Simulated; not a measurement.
# WC (septet): PBE, BLYP, r2SCAN, B97M-V, PBE0, B3LYP over vertical spin and charge gaps, def2-QZVPP

Aim: run WC (septet) with these functionals over vertical spin and charge gaps, and hold them against the top wave-function level at the same points.

Method: def2-QZVPP, all electrons in the functionals; program: unnamed code, Gaussian basis.

The runs, in order: PBE, BLYP, r2SCAN, B97M-V, PBE0, B3LYP, at charge 0, septet; charge 0, quintet; charge 0, nonet; charge 1, sextet; charge 1, octet.

### 1 The system

The geometry is a PBE0/def2-TZVP stationary point (not a proven minimum). No spin-orbit coupling is included. Elements past krypton take def2 core potentials.

2 atoms, charge 0, spin multiplicity 7.

Atoms are counted from 1 here; the program's logs count them from 0.

Bond lengths: W1–C2 1.923 Å.

No dispersion term is added; B97M-V holds VV10 nonlocal correlation. B3LYP takes the VWN-RPA correlation.

The geometry shown and the zero of energy belong to the point charge 0, septet. The yardstick, UCCSD(T), and other wave-function levels (R restricted, U unrestricted, valence and pair active spaces) come from earlier runs.

### 2 PBE, charge 0, septet

in.yaml

```yaml
crystal:
  periodic: [false, false, false]
  atoms:
    - {symbol: W, position_ang: [0.000000, 0.000000, 0.000000]}
    - {symbol: C, position_ang: [0.000000, 0.000000, 1.923200]}
basis:
  gaussian: {orbitals: "def2-QZVPP.json"}
magnetization: {spin_polarized: true, initial_magnetization: 6}
hamiltonian: {xc: {name: PBE}}
output: {orbitals: {seedname: orbitals}}
```

Started as:

```console
$ dft run in.yaml --threads 2 --pin off --events-out ev --progress --plain --max-ram 24576MiB --backend cuda --devices 0, --max-vram 18GiB
```

Standard output, shortened:

```text
Functional definition: PBE
  name "PBE"
  cite "Perdew, Burke & Ernzerhof, Phys. Rev. Lett. 77, 3865 (1996) doi:10.1103/PhysRevLett.77.3865"
  parent pbe
[...]
586 factors; their error is unknown
[...]
mean field -2854.05204563 eV, -104.8844781310 hartree, gradient 4.2e-6 eV, S^2 12.035840; 14 other end points of the search recorded, 0 dependent functions left out
reference -2854.05208385 eV, -104.8844795355 hartree; 13, 7 occupied and 125, 131 virtual orbitals, 586 factors
Total energy: -2854.05208385 eV, -104.8844795355 hartree
```

Wall time 22 s (1 × H100 (card shared with other runs) with 2 threads of AMD EPYC 7R13, shared host); peak host memory 0.79 GiB.

From the report: ⟨S²⟩ of the determinant 12.036 (pure septet: 12.00).

### 3 PBE, charge 0, quintet

in.yaml: that of step 2 with these lines changed.

```diff
@@ -7,3 +7,3 @@
   gaussian: {orbitals: "def2-QZVPP.json"}
-magnetization: {spin_polarized: true, initial_magnetization: 6}
+magnetization: {spin_polarized: true, initial_magnetization: 4}
 hamiltonian: {xc: {name: PBE}}
```

The command is unchanged.

Standard output, shortened:

```text
Functional definition: PBE
  name "PBE"
  cite "Perdew, Burke & Ernzerhof, Phys. Rev. Lett. 77, 3865 (1996) doi:10.1103/PhysRevLett.77.3865"
  parent pbe
[...]
586 factors; their error is unknown
[...]
mean field -2855.92174987 eV, -104.9531884944 hartree, gradient 3.3e-6 eV, S^2 6.089884; 12 other end points of the search recorded, 0 dependent functions left out
reference -2855.92178739 eV, -104.9531898734 hartree; 12, 8 occupied and 126, 130 virtual orbitals, 586 factors
Total energy: -2855.92178739 eV, -104.9531898734 hartree
```

Run time: 28 s. Hardware: 1 × H100 (card shared with other runs) with 2 threads of AMD EPYC 7R13, shared host; peak host memory 0.79 GiB.

From the report: ⟨S²⟩ of the determinant 6.090 (pure quintet: 6.00).

From charge 0, septet: -43.1 kcal/mol.

### 4 PBE, charge 0, nonet

in.yaml: that of step 3 with these lines changed.

```diff
@@ -7,3 +7,3 @@
   gaussian: {orbitals: "def2-QZVPP.json"}
-magnetization: {spin_polarized: true, initial_magnetization: 4}
+magnetization: {spin_polarized: true, initial_magnetization: 8}
 hamiltonian: {xc: {name: PBE}}
```

Same command.

Standard output, shortened:

```text
Functional definition: PBE
  name "PBE"
  cite "Perdew, Burke & Ernzerhof, Phys. Rev. Lett. 77, 3865 (1996) doi:10.1103/PhysRevLett.77.3865"
  parent pbe
[...]
586 factors; their error is unknown
[...]
mean field -2852.28467928 eV, -104.8195286156 hartree, gradient 1.6e-5 eV, S^2 20.002207; 3 other end points of the search recorded, 0 dependent functions left out
reference -2852.28471817 eV, -104.8195300447 hartree; 14, 6 occupied and 124, 132 virtual orbitals, 586 factors
Total energy: -2852.28471817 eV, -104.8195300447 hartree
```

Run time: 7.5 s. Hardware: 1 × H100 (card shared with other runs) with 2 threads of AMD EPYC 7R13, shared host; peak host memory 0.79 GiB.

From the report: ⟨S²⟩ of the determinant 20.002 (pure nonet: 20.00).

From charge 0, septet: +40.8 kcal/mol.

### 5 PBE, charge 1, sextet

in.yaml: that of step 4 with these lines changed.

```diff
@@ -7,3 +7,4 @@
   gaussian: {orbitals: "def2-QZVPP.json"}
-magnetization: {spin_polarized: true, initial_magnetization: 8}
+total_charge: 1
+magnetization: {spin_polarized: true, initial_magnetization: 5}
 hamiltonian: {xc: {name: PBE}}
```

Launched as before.

Standard output, shortened:

```text
Functional definition: PBE
  name "PBE"
  cite "Perdew, Burke & Ernzerhof, Phys. Rev. Lett. 77, 3865 (1996) doi:10.1103/PhysRevLett.77.3865"
  parent pbe
[...]
586 factors; their error is unknown
[...]
mean field -2847.18472563 eV, -104.6321087757 hartree, gradient 6.1e-6 eV, S^2 8.792523; 17 other end points of the search recorded, 0 dependent functions left out
reference -2847.18476527 eV, -104.6321102325 hartree; 12, 7 occupied and 126, 131 virtual orbitals, 586 factors
Total energy: -2847.18476527 eV, -104.6321102325 hartree
```

It took 29 s on 1 × H100 (card shared with other runs) with 2 threads of AMD EPYC 7R13, shared host; peak host memory 0.81 GiB.

From the report: ⟨S²⟩ of the determinant 8.793 (pure sextet: 8.75).

From charge 0, septet: +158.4 kcal/mol.

### 6 PBE, charge 1, octet

in.yaml: that of step 5 with these lines changed.

```diff
@@ -8,3 +8,3 @@
 total_charge: 1
-magnetization: {spin_polarized: true, initial_magnetization: 5}
+magnetization: {spin_polarized: true, initial_magnetization: 7}
 hamiltonian: {xc: {name: PBE}}
```

Launched as before.

Standard output, shortened:

```text
Functional definition: PBE
  name "PBE"
  cite "Perdew, Burke & Ernzerhof, Phys. Rev. Lett. 77, 3865 (1996) doi:10.1103/PhysRevLett.77.3865"
  parent pbe
[...]
586 factors; their error is unknown
[...]
mean field -2845.28903415 eV, -104.5624433990 hartree, gradient 1.2e-5 eV, S^2 15.751879; 6 other end points of the search recorded, 0 dependent functions left out
reference -2845.28907717 eV, -104.5624449797 hartree; 13, 6 occupied and 125, 132 virtual orbitals, 586 factors
Total energy: -2845.28907717 eV, -104.5624449797 hartree
```

It took 5 s on 1 × H100 (card shared with other runs) with 2 threads of AMD EPYC 7R13, shared host; peak host memory 0.78 GiB.

From the report: ⟨S²⟩ of the determinant 15.752 (pure octet: 15.75).

From charge 0, septet: +202.1 kcal/mol.

### 7 BLYP, charge 0, septet

in.yaml

```yaml
crystal:
  periodic: [false, false, false]
  atoms:
    - {symbol: W, position_ang: [0.000000, 0.000000, 0.000000]}
    - {symbol: C, position_ang: [0.000000, 0.000000, 1.923200]}
basis:
  gaussian: {orbitals: "def2-QZVPP.json"}
magnetization: {spin_polarized: true, initial_magnetization: 6}
hamiltonian: {xc: {name: BLYP}}
```

Launched as before.

Standard output, shortened:

```text
Functional definition: BLYP
  name "BLYP"
  cite "Becke, Phys. Rev. A 38, 3098 (1988) doi:10.1103/PhysRevA.38.3098"
  cite "Lee, Yang & Parr, Phys. Rev. B 37, 785 (1988) doi:10.1103/PhysRevB.37.785"
[...]
586 factors; their error is unknown
[...]
mean field -2853.60245829 eV, -104.8679561010 hartree, gradient 2.9e-6 eV, S^2 12.019836; 8 other end points of the search recorded, 0 dependent functions left out
reference -2853.60269993 eV, -104.8679649811 hartree; 13, 7 occupied and 125, 131 virtual orbitals, 586 factors
Total energy: -2853.60269993 eV, -104.8679649811 hartree
```

Wall time 11 s (1 × H100 (card shared with other runs) with 2 threads of AMD EPYC 7R13, shared host); peak host memory 0.8 GiB.

From the report: ⟨S²⟩ of the determinant 12.020 (pure septet: 12.00).

### 8 BLYP, charge 0, quintet

in.yaml: that of step 7 with these lines changed.

```diff
@@ -7,3 +7,3 @@
   gaussian: {orbitals: "def2-QZVPP.json"}
-magnetization: {spin_polarized: true, initial_magnetization: 6}
+magnetization: {spin_polarized: true, initial_magnetization: 4}
 hamiltonian: {xc: {name: BLYP}}
```

Same command.

Standard output, shortened:

```text
Functional definition: BLYP
  name "BLYP"
  cite "Becke, Phys. Rev. A 38, 3098 (1988) doi:10.1103/PhysRevA.38.3098"
  cite "Lee, Yang & Parr, Phys. Rev. B 37, 785 (1988) doi:10.1103/PhysRevB.37.785"
[...]
586 factors; their error is unknown
[...]
mean field -2855.65351029 eV, -104.9433308718 hartree, gradient 3.4e-6 eV, S^2 6.050478; 13 other end points of the search recorded, 0 dependent functions left out
reference -2855.65375551 eV, -104.9433398833 hartree; 12, 8 occupied and 126, 130 virtual orbitals, 586 factors
Total energy: -2855.65375551 eV, -104.9433398833 hartree
```

Wall time 16 s (1 × H100 (card shared with other runs) with 2 threads of AMD EPYC 7R13, shared host); peak host memory 0.79 GiB.

From the report: ⟨S²⟩ of the determinant 6.050 (pure quintet: 6.00).

From charge 0, septet: -47.3 kcal/mol.

### 9 BLYP, charge 0, nonet

in.yaml: that of step 8 with these lines changed.

```diff
@@ -7,3 +7,3 @@
   gaussian: {orbitals: "def2-QZVPP.json"}
-magnetization: {spin_polarized: true, initial_magnetization: 4}
+magnetization: {spin_polarized: true, initial_magnetization: 8}
 hamiltonian: {xc: {name: BLYP}}
```

The command is unchanged.

Standard output, shortened:

```text
Functional definition: BLYP
  name "BLYP"
  cite "Becke, Phys. Rev. A 38, 3098 (1988) doi:10.1103/PhysRevA.38.3098"
  cite "Lee, Yang & Parr, Phys. Rev. B 37, 785 (1988) doi:10.1103/PhysRevB.37.785"
[...]
586 factors; their error is unknown
[...]
mean field -2851.54678502 eV, -104.7924115017 hartree, gradient 9.2e-6 eV, S^2 20.002111; 3 other end points of the search recorded, 0 dependent functions left out
reference -2851.54702882 eV, -104.7924204612 hartree; 14, 6 occupied and 124, 132 virtual orbitals, 586 factors
Total energy: -2851.54702882 eV, -104.7924204612 hartree
```

Wall time 7 s (1 × H100 (card shared with other runs) with 2 threads of AMD EPYC 7R13, shared host); peak host memory 0.79 GiB.

From the report: ⟨S²⟩ of the determinant 20.002 (pure nonet: 20.00).

From charge 0, septet: +47.4 kcal/mol.

### 10 BLYP, charge 1, sextet

in.yaml: that of step 9 with these lines changed.

```diff
@@ -7,3 +7,4 @@
   gaussian: {orbitals: "def2-QZVPP.json"}
-magnetization: {spin_polarized: true, initial_magnetization: 8}
+total_charge: 1
+magnetization: {spin_polarized: true, initial_magnetization: 5}
 hamiltonian: {xc: {name: BLYP}}
```

Same command.

Standard output, shortened:

```text
Functional definition: BLYP
  name "BLYP"
  cite "Becke, Phys. Rev. A 38, 3098 (1988) doi:10.1103/PhysRevA.38.3098"
  cite "Lee, Yang & Parr, Phys. Rev. B 37, 785 (1988) doi:10.1103/PhysRevB.37.785"
[...]
586 factors; their error is unknown
[...]
mean field -2846.96531669 eV, -104.6240456458 hartree, gradient 5.9e-6 eV, S^2 8.774935; 17 other end points of the search recorded, 0 dependent functions left out
reference -2846.96557231 eV, -104.6240550396 hartree; 12, 7 occupied and 126, 131 virtual orbitals, 586 factors
Total energy: -2846.96557231 eV, -104.6240550396 hartree
```

Run time: 32 s. Hardware: 1 × H100 (card shared with other runs) with 2 threads of AMD EPYC 7R13, shared host; peak host memory 0.8 GiB.

From the report: ⟨S²⟩ of the determinant 8.775 (pure sextet: 8.75).

From charge 0, septet: +153.1 kcal/mol.

### 11 BLYP, charge 1, octet

in.yaml: that of step 10 with these lines changed.

```diff
@@ -8,3 +8,3 @@
 total_charge: 1
-magnetization: {spin_polarized: true, initial_magnetization: 5}
+magnetization: {spin_polarized: true, initial_magnetization: 7}
 hamiltonian: {xc: {name: BLYP}}
```

Launched as before.

Standard output, shortened:

```text
Functional definition: BLYP
  name "BLYP"
  cite "Becke, Phys. Rev. A 38, 3098 (1988) doi:10.1103/PhysRevA.38.3098"
  cite "Lee, Yang & Parr, Phys. Rev. B 37, 785 (1988) doi:10.1103/PhysRevB.37.785"
[...]
586 factors; their error is unknown
[...]
mean field -2844.82256326 eV, -104.5453009097 hartree, gradient 2.1e-5 eV, S^2 15.751611; 7 other end points of the search recorded, 0 dependent functions left out
reference -2844.82282279 eV, -104.5453104475 hartree; 13, 6 occupied and 125, 132 virtual orbitals, 586 factors
Total energy: -2844.82282279 eV, -104.5453104475 hartree
```

Wall time 13 s (1 × H100 (card shared with other runs) with 2 threads of AMD EPYC 7R13, shared host); peak host memory 0.79 GiB.

From the report: ⟨S²⟩ of the determinant 15.752 (pure octet: 15.75).

From charge 0, septet: +202.5 kcal/mol.

### 12 r2SCAN, charge 0, septet

in.yaml

```yaml
crystal:
  periodic: [false, false, false]
  atoms:
    - {symbol: W, position_ang: [0.000000, 0.000000, 0.000000]}
    - {symbol: C, position_ang: [0.000000, 0.000000, 1.923200]}
basis:
  gaussian: {orbitals: "def2-QZVPP.json"}
magnetization: {spin_polarized: true, initial_magnetization: 6}
hamiltonian: {xc: {name: r2SCAN}}
```

The command is unchanged.

Standard output, shortened:

```text
Functional definition: r2SCAN
  name "r2SCAN"
  cite "Furness, Kaplan, Ning, Perdew & Sun, J. Phys. Chem. Lett. 11, 8208 (2020) doi:10.1021/acs.jpclett.0c02405"
  cite "Furness, Kaplan, Ning, Perdew & Sun, J. Phys. Chem. Lett. 11, 9248 (2020) doi:10.1021/acs.jpclett.0c03077"
  parent r2scan
[...]
586 factors; their error is unknown
[...]
mean field -2855.05187086 eV, -104.9212210305 hartree, gradient 6.6e-7 eV, S^2 12.095844; 14 other end points of the search recorded, 0 dependent functions left out
reference -2855.05188806 eV, -104.9212216626 hartree; 13, 7 occupied and 125, 131 virtual orbitals, 586 factors
Total energy: -2855.05188806 eV, -104.9212216626 hartree
```

Wall time 21 s (1 × H100 (card shared with other runs) with 2 threads of AMD EPYC 7R13, shared host); peak host memory 0.83 GiB.

From the report: ⟨S²⟩ of the determinant 12.096 (pure septet: 12.00).

### 13 r2SCAN, charge 0, quintet

in.yaml: that of step 12 with these lines changed.

```diff
@@ -7,3 +7,3 @@
   gaussian: {orbitals: "def2-QZVPP.json"}
-magnetization: {spin_polarized: true, initial_magnetization: 6}
+magnetization: {spin_polarized: true, initial_magnetization: 4}
 hamiltonian: {xc: {name: r2SCAN}}
```

Launched as before.

Standard output, shortened:

```text
Functional definition: r2SCAN
  name "r2SCAN"
  cite "Furness, Kaplan, Ning, Perdew & Sun, J. Phys. Chem. Lett. 11, 8208 (2020) doi:10.1021/acs.jpclett.0c02405"
  cite "Furness, Kaplan, Ning, Perdew & Sun, J. Phys. Chem. Lett. 11, 9248 (2020) doi:10.1021/acs.jpclett.0c03077"
  parent r2scan
[...]
586 factors; their error is unknown
[...]
mean field -2856.57553056 eV, -104.9772144915 hartree, gradient 4.0e-6 eV, S^2 6.318655; 11 other end points of the search recorded, 0 dependent functions left out
reference -2856.57554760 eV, -104.9772151177 hartree; 12, 8 occupied and 126, 130 virtual orbitals, 586 factors
Total energy: -2856.57554760 eV, -104.9772151177 hartree
```

Run time: 14 s. Hardware: 1 × H100 (card shared with other runs) with 2 threads of AMD EPYC 7R13, shared host; peak host memory 0.83 GiB.

From the report: ⟨S²⟩ of the determinant 6.319 (pure quintet: 6.00).

From charge 0, septet: -35.1 kcal/mol.

### 14 r2SCAN, charge 0, nonet

in.yaml: that of step 13 with these lines changed.

```diff
@@ -7,3 +7,3 @@
   gaussian: {orbitals: "def2-QZVPP.json"}
-magnetization: {spin_polarized: true, initial_magnetization: 4}
+magnetization: {spin_polarized: true, initial_magnetization: 8}
 hamiltonian: {xc: {name: r2SCAN}}
```

Launched as before.

Standard output, shortened:

```text
Functional definition: r2SCAN
  name "r2SCAN"
  cite "Furness, Kaplan, Ning, Perdew & Sun, J. Phys. Chem. Lett. 11, 8208 (2020) doi:10.1021/acs.jpclett.0c02405"
  cite "Furness, Kaplan, Ning, Perdew & Sun, J. Phys. Chem. Lett. 11, 9248 (2020) doi:10.1021/acs.jpclett.0c03077"
  parent r2scan
[...]
586 factors; their error is unknown
[...]
mean field -2853.69111189 eV, -104.8712140607 hartree, gradient 4.9e-5 eV, S^2 20.004779; 3 other end points of the search recorded, 0 dependent functions left out
reference -2853.69112903 eV, -104.8712146904 hartree; 14, 6 occupied and 124, 132 virtual orbitals, 586 factors
Total energy: -2853.69112903 eV, -104.8712146904 hartree
```

Run time: 8.5 s. Hardware: 1 × H100 (card shared with other runs) with 2 threads of AMD EPYC 7R13, shared host; peak host memory 0.82 GiB.

From the report: ⟨S²⟩ of the determinant 20.005 (pure nonet: 20.00).

From charge 0, septet: +31.4 kcal/mol.

### 15 r2SCAN, charge 1, sextet

in.yaml: that of step 14 with these lines changed.

```diff
@@ -7,3 +7,4 @@
   gaussian: {orbitals: "def2-QZVPP.json"}
-magnetization: {spin_polarized: true, initial_magnetization: 8}
+total_charge: 1
+magnetization: {spin_polarized: true, initial_magnetization: 5}
 hamiltonian: {xc: {name: r2SCAN}}
```

The command is unchanged.

Standard output, shortened:

```text
Functional definition: r2SCAN
  name "r2SCAN"
  cite "Furness, Kaplan, Ning, Perdew & Sun, J. Phys. Chem. Lett. 11, 8208 (2020) doi:10.1021/acs.jpclett.0c02405"
  cite "Furness, Kaplan, Ning, Perdew & Sun, J. Phys. Chem. Lett. 11, 9248 (2020) doi:10.1021/acs.jpclett.0c03077"
  parent r2scan
[...]
586 factors; their error is unknown
[...]
mean field -2848.03964395 eV, -104.6635264446 hartree, gradient 6.9e-6 eV, S^2 8.871066; 12 other end points of the search recorded, 0 dependent functions left out
reference -2848.03965672 eV, -104.6635269140 hartree; 12, 7 occupied and 126, 131 virtual orbitals, 586 factors
Total energy: -2848.03965672 eV, -104.6635269140 hartree
```

Run time: 25 s. Hardware: 1 × H100 (card shared with other runs) with 2 threads of AMD EPYC 7R13, shared host; peak host memory 0.83 GiB.

From the report: ⟨S²⟩ of the determinant 8.871 (pure sextet: 8.75).

From charge 0, septet: +161.7 kcal/mol.

### 16 r2SCAN, charge 1, octet

in.yaml: that of step 15 with these lines changed.

```diff
@@ -8,3 +8,3 @@
 total_charge: 1
-magnetization: {spin_polarized: true, initial_magnetization: 5}
+magnetization: {spin_polarized: true, initial_magnetization: 7}
 hamiltonian: {xc: {name: r2SCAN}}
```

Same command.

Standard output, shortened:

```text
Functional definition: r2SCAN
  name "r2SCAN"
  cite "Furness, Kaplan, Ning, Perdew & Sun, J. Phys. Chem. Lett. 11, 8208 (2020) doi:10.1021/acs.jpclett.0c02405"
  cite "Furness, Kaplan, Ning, Perdew & Sun, J. Phys. Chem. Lett. 11, 9248 (2020) doi:10.1021/acs.jpclett.0c03077"
  parent r2scan
[...]
586 factors; their error is unknown
[...]
mean field -2846.60466352 eV, -104.6107918866 hartree, gradient 7.6e-5 eV, S^2 15.754095; 1 other end points of the search recorded, 0 dependent functions left out
reference -2846.60467727 eV, -104.6107923916 hartree; 13, 6 occupied and 125, 132 virtual orbitals, 586 factors
Total energy: -2846.60467727 eV, -104.6107923916 hartree
```

It took 6.5 s on 1 × H100 (card shared with other runs) with 2 threads of AMD EPYC 7R13, shared host; peak host memory 0.81 GiB.

From the report: ⟨S²⟩ of the determinant 15.754 (pure octet: 15.75).

From charge 0, septet: +194.8 kcal/mol.

### 17 B97M-V, charge 0, septet

in.yaml

```yaml
crystal:
  periodic: [false, false, false]
  atoms:
    - {symbol: W, position_ang: [0.000000, 0.000000, 0.000000]}
    - {symbol: C, position_ang: [0.000000, 0.000000, 1.923200]}
basis:
  gaussian: {orbitals: "def2-QZVPP.json"}
magnetization: {spin_polarized: true, initial_magnetization: 6}
hamiltonian: {xc: {name: B97M-V}}
```

Same command.

Standard output, shortened:

```text
Functional definition: B97M-V
  name "B97M-V"
  cite "Mardirossian & Head-Gordon, J. Chem. Phys. 142, 074111 (2015) doi:10.1063/1.4907719"
  cite "Becke, J. Chem. Phys. 107, 8554 (1997) doi:10.1063/1.475007"
  cite "Vydrov & Van Voorhis, J. Chem. Phys. 133, 244103 (2010) doi:10.1063/1.3521275"
  # Of w^i u^j: cxij and so on, Table III.
[...]
  gx(w, u) = cx00 + cx01*u + cx02*u^2 + (cx10 + cx11*u)*w
[...]
  gos(w, u) = cos00 + cos01*u + cos03*u^3 + cos10*w + cos32*w^3*u^2
[...]
      + integral(e_c_pw_mod_opposite_spin*gos(b97_w_opposite, b97_u_opposite)) + vv10(b, c)
586 factors; their error is unknown
[...]
mean field -2854.28610263 eV, -104.8930795671 hartree, gradient 4.6e-6 eV, S^2 12.057650; 14 other end points of the search recorded, 0 dependent functions left out
reference -2854.28615626 eV, -104.8930815380 hartree; 13, 7 occupied and 125, 131 virtual orbitals, 586 factors
Total energy: -2854.28615626 eV, -104.8930815380 hartree
```

It took 44 s on 1 × H100 (card shared with other runs) with 2 threads of AMD EPYC 7R13, shared host; peak host memory 0.9 GiB.

From the report: ⟨S²⟩ of the determinant 12.058 (pure septet: 12.00).

### 18 B97M-V, charge 0, quintet

in.yaml: that of step 17 with these lines changed.

```diff
@@ -7,3 +7,3 @@
   gaussian: {orbitals: "def2-QZVPP.json"}
-magnetization: {spin_polarized: true, initial_magnetization: 6}
+magnetization: {spin_polarized: true, initial_magnetization: 4}
 hamiltonian: {xc: {name: B97M-V}}
```

The command is unchanged.

Standard output, shortened:

```text
Functional definition: B97M-V
  name "B97M-V"
  cite "Mardirossian & Head-Gordon, J. Chem. Phys. 142, 074111 (2015) doi:10.1063/1.4907719"
  cite "Becke, J. Chem. Phys. 107, 8554 (1997) doi:10.1063/1.475007"
  cite "Vydrov & Van Voorhis, J. Chem. Phys. 133, 244103 (2010) doi:10.1063/1.3521275"
  # Of w^i u^j: cxij and so on, Table III.
[...]
  gx(w, u) = cx00 + cx01*u + cx02*u^2 + (cx10 + cx11*u)*w
[...]
  gos(w, u) = cos00 + cos01*u + cos03*u^3 + cos10*w + cos32*w^3*u^2
[...]
      + integral(e_c_pw_mod_opposite_spin*gos(b97_w_opposite, b97_u_opposite)) + vv10(b, c)
586 factors; their error is unknown
[...]
mean field -2855.96220686 eV, -104.9546752615 hartree, gradient 3.7e-6 eV, S^2 6.144504; 9 other end points of the search recorded, 0 dependent functions left out
reference -2855.96226022 eV, -104.9546772222 hartree; 12, 8 occupied and 126, 130 virtual orbitals, 586 factors
Total energy: -2855.96226022 eV, -104.9546772222 hartree
```

Wall time 8.5 s (1 × H100 (card shared with other runs) with 2 threads of AMD EPYC 7R13, shared host); peak host memory 0.9 GiB.

From the report: ⟨S²⟩ of the determinant 6.145 (pure quintet: 6.00).

From charge 0, septet: -38.7 kcal/mol.

(Continued in part 2 of 2.)
